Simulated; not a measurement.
# WSiH₂+ (octet): correlated methods under varied settings

What do other methods and options give for WSiH₂+ (octet) at this geometry, and how long do they take?

Computed with an electronic-structure code, Gaussian basis. Level: the settings change from run to run.

17 further runs of the same task are left out: 6 that didn't finish, 11 set aside as unsound or not needed.

## Step 1: The geometry

The geometry is a PBE0/def2-TZVP stationary point (not a proven minimum) of the parent state, kept for this charge and spin. No spin-orbit coupling is included. Elements past krypton take def2 core potentials.

4 atoms, charge 1, spin multiplicity 8.

Atoms are counted from 1 here; the program's logs count them from 0.

Bond lengths: W1–Si2 2.515 Å, Si2–H3 1.489 Å, Si2–H4 1.489 Å. Angles: W1–Si2–H3 124.8°, W1–Si2–H4 124.8°, H3–Si2–H4 110.4°.

Coordinates:

```xyz
4

W     0.0000    0.0000    0.3619
Si    0.0000    0.0000   -2.1531
H     0.0000   -1.2230   -3.0031
H     0.0000    1.2230   -3.0031
```

## Step 2: MP2 on ROHF/def2-SVP

in.yaml

```yaml
crystal:
  periodic: [false, false, false]
  atoms:
    - {symbol: W, position_ang: [0.000000, 0.000000, 0.361868]}
    - {symbol: Si, position_ang: [0.000000, 0.000000, -2.153135]}
    - {symbol: H, position_ang: [0.000000, -1.223003, -3.003086]}
    - {symbol: H, position_ang: [0.000000, 1.223003, -3.003086]}
basis:
  gaussian: {orbitals: def2-SVP}
total_charge: 1
magnetization: {spin_polarized: false, initial_magnetization: 7}
correlation: {method: mp2, electrons: outside_noble_gas}
```

Started as:

```console
$ dft run in.yaml --threads 1 --pin off --events-out ev --progress --plain --max-ram 2393MiB
```

Output:

```text
Functional definition: HF
  name "HF"
  cite "Fock, Z. Phys. 61, 126 (1930) doi:10.1007/BF01340294"
  parent pbe
  exchange = exact_x
  correlation = 0
587 factors; integrals over basis functions are off by at most 1.2e-3 eV
mean field evaluation 1: about -9685.9732 eV, gradient 1.3e1 eV
mean field evaluation 2: about -9685.9784 eV, gradient 1.3e1 eV
mean field evaluation 4: about -9687.2496 eV, gradient 1.8e0 eV
mean field evaluation 8: about -9687.2873 eV, gradient 2.5e-3 eV
mean field evaluation 16: about -9687.1765 eV, gradient 1.8e0 eV
mean field -9687.28730548 eV, -356.0012421970 hartree, gradient 4.1e-6 eV, S^2 15.750000; 2 other end points of the search recorded, 0 dependent functions left out
mean field evaluation 32: about -9687.3243 eV, gradient 1.7e0 eV
9 core orbitals not correlated: weight in the atoms' cores, before any rotation towards them, 0.999 or more for the frozen orbitals, at most 0.000 for the correlated occupied ones
reference -9687.28730548 eV, -356.0012421970 hartree; 9, 2 occupied and 42, 49 virtual orbitals, 587 factors
second order -3.38404888 eV of doubles, -0.02976192 eV of singles
Total energy: -9690.70111628 eV, -356.1266974300 hartree
```

Wall time 0.87 s (1 thread of Arm Neoverse V2, shared host).

## Step 3: BCCD(T) on UHF/def2-SVP

Changes to in.yaml since step 2:

```diff
@@ -10,3 +10,4 @@
 total_charge: 1
-magnetization: {spin_polarized: false, initial_magnetization: 7}
-correlation: {method: mp2, electrons: outside_noble_gas}
+magnetization: {spin_polarized: true, initial_magnetization: 7}
+correlation: {method: bccd_t, electrons: outside_noble_gas, diis_vectors: 2}
+scf: {lower_state_search: off}
```

The command is unchanged.

Output:

```text
Functional definition: HF
  name "HF"
  cite "Fock, Z. Phys. 61, 126 (1930) doi:10.1007/BF01340294"
  parent pbe
  exchange = exact_x
  correlation = 0
these checks for a lower state are left out or cut short: stability, starts, cluster_reference, orbital_swaps, neighbouring_geometries, increment
587 factors; integrals over basis functions are off by at most 1.2e-3 eV
mean field evaluation 1: about -9685.9714 eV, gradient 1.2e1 eV
mean field evaluation 2: about -9685.9775 eV, gradient 1.2e1 eV
mean field evaluation 4: about -9687.3244 eV, gradient 1.9e0 eV
mean field evaluation 8: about -9687.4344 eV, gradient 2.1e-1 eV
mean field -9687.43662060 eV, -356.0067294266 hartree, gradient 8.1e-6 eV, S^2 15.758634; 0 other end points of the search recorded, 0 dependent functions left out
9 core orbitals not correlated: weight in the atoms' cores, before any rotation towards them, 0.999 or more for the frozen orbitals, at most 0.001 for the correlated occupied ones
reference -9687.43662060 eV, -356.0067294266 hartree; 9, 2 occupied and 42, 49 virtual orbitals, 587 factors
second order -3.36107761 eV of doubles, -0.00000000 eV of singles
cycle   1  -3.94507240 eV  change   -5.8e-1 eV  update   6.3e-2
cycle   2  -4.15767041 eV  change   -2.1e-1 eV  update   2.8e-2
cycle   3  -4.17011704 eV  change   -1.2e-2 eV  update   1.2e-2
cycle   4  -4.16818465 eV  change    1.9e-3 eV  update   4.7e-3
cycle   5  -4.16860979 eV  change   -4.3e-4 eV  update   2.3e-3
cycle   6  -4.16824259 eV  change    3.7e-4 eV  update   1.0e-3
cycle   7  -4.16790454 eV  change    3.4e-4 eV  update   5.3e-4
cycle   8  -4.16773055 eV  change    1.7e-4 eV  update   2.8e-4
cycle   9  -4.16766246 eV  change    6.8e-5 eV  update   1.5e-4
cycle  10  -4.16761972 eV  change    4.3e-5 eV  update   9.6e-5
cycle  11  -4.16759557 eV  change    2.4e-5 eV  update   5.6e-5
cycle  12  -4.16758888 eV  change    6.7e-6 eV  update   3.4e-5
cycle  13  -4.16758467 eV  change    4.2e-6 eV  update   2.1e-5
cycle  14  -4.16758480 eV  change   -1.2e-7 eV  update   1.1e-5
perturbative correction -0.09955654 eV, -0.0036586353 hartree
Total energy: -9691.70376193 eV, -356.1635439783 hartree
Checks for a lower state left out: stability, starts, cluster_reference, orbital_swaps, neighbouring_geometries, increment
```

Run time: 1.9 s. Hardware: 1 thread of Arm Neoverse V2, shared host.

From the report: ⟨S²⟩ of the determinant 15.759 (pure octet: 15.75); correlation -4.2671 eV; largest double amplitude 0.04.

## Step 4: CCSD on ROHF/def2-SVP

Changes to in.yaml since step 3:

```diff
@@ -10,4 +10,3 @@
 total_charge: 1
-magnetization: {spin_polarized: true, initial_magnetization: 7}
-correlation: {method: bccd_t, electrons: outside_noble_gas, diis_vectors: 2}
-scf: {lower_state_search: off}
+magnetization: {spin_polarized: false, initial_magnetization: 7}
+correlation: {method: ccsd, electrons: outside_noble_gas}
```

The command is unchanged.

Output:

```text
Functional definition: HF
  name "HF"
  cite "Fock, Z. Phys. 61, 126 (1930) doi:10.1007/BF01340294"
  parent pbe
  exchange = exact_x
  correlation = 0
587 factors; integrals over basis functions are off by at most 1.2e-3 eV
mean field evaluation 1: about -9685.9732 eV, gradient 1.3e1 eV
mean field evaluation 2: about -9685.9784 eV, gradient 1.3e1 eV
mean field evaluation 4: about -9687.2496 eV, gradient 1.8e0 eV
mean field evaluation 8: about -9687.2873 eV, gradient 2.5e-3 eV
mean field evaluation 16: about -9687.2429 eV, gradient 1.8e0 eV
mean field evaluation 32: about -9686.1375 eV, gradient 2.0e-1 eV
mean field evaluation 64: about -9685.2272 eV, gradient 3.7e-2 eV
mean field -9687.28730548 eV, -356.0012421970 hartree, gradient 4.1e-6 eV, S^2 15.750000; 6 other end points of the search recorded, 0 dependent functions left out
mean field evaluation 96: about -9685.9775 eV, gradient 1.2e1 eV
determinant -9687.28730548 eV, -356.0012421970 hartree, with singles and doubles -9691.51406730 eV, -356.1565728290 hartree
determinant -9686.13950206 eV, -355.9590611997 hartree, with singles and doubles -9690.37837027 eV, -356.1148367332 hartree
determinant -9685.22808397 eV, -355.9255672024 hartree, with singles and doubles -9689.22174279 eV, -356.0723314572 hartree
determinant -9685.22718279 eV, -355.9255340846 hartree, with singles and doubles -9689.22209321 eV, -356.0723443349 hartree
determinant -9684.83067253 eV, -355.9109626016 hartree, with singles and doubles -9688.86172695 eV, -356.0591011189 hartree
9 core orbitals not correlated: weight in the atoms' cores, before any rotation towards them, 0.999 or more for the frozen orbitals, at most 0.000 for the correlated occupied ones
reference -9687.28730548 eV, -356.0012421970 hartree; 9, 2 occupied and 42, 49 virtual orbitals, 587 factors
second order -3.38404888 eV of doubles, -0.02976192 eV of singles
cycle   1  -4.22687997 eV  change   -1.2e-4 eV  update   6.2e-4
cycle   2  -4.22699897 eV  change   -1.2e-4 eV  update   4.0e-4
cycle   3  -4.22704745 eV  change   -4.8e-5 eV  update   2.1e-4
cycle   4  -4.22703634 eV  change    1.1e-5 eV  update   8.1e-5
cycle   5  -4.22707470 eV  change   -3.8e-5 eV  update   3.3e-5
cycle   6  -4.22711971 eV  change   -4.5e-5 eV  update   1.5e-5
cycle   7  -4.22712171 eV  change   -2.0e-6 eV  update   6.6e-6
Total energy: -9691.51442718 eV, -356.1565860545 hartree
```

It took 4.7 s on 1 thread of Arm Neoverse V2, shared host.

From the report: correlation -4.2271 eV; T1 0.022; largest double amplitude 0.04.

## Step 5: The runs in one table

```tsv
level	correlated	functions	energy (eV)	time
MP2 on ROHF/def2-SVP	outside noble gas	60	-9690.7011	0.87 s
BCCD(T) on UHF/def2-SVP	outside noble gas	60	-9691.7038	1.9 s
CCSD on ROHF/def2-SVP	outside noble gas	60	-9691.5144	4.7 s
```

## Step 6: What came out

| quantity | value |
| --- | --- |
| runs | 3 |
| quickest | MP2 on ROHF/def2-SVP, 0.87 s |
| slowest | CCSD on ROHF/def2-SVP, 4.7 s |

**Reading.** Total energies in different bases, with other cores or another treatment of relativity can't be set against each other. CCSD on ROHF/def2-SVP took 5 times as long as MP2 on ROHF/def2-SVP; the jobs differ in more than the method.
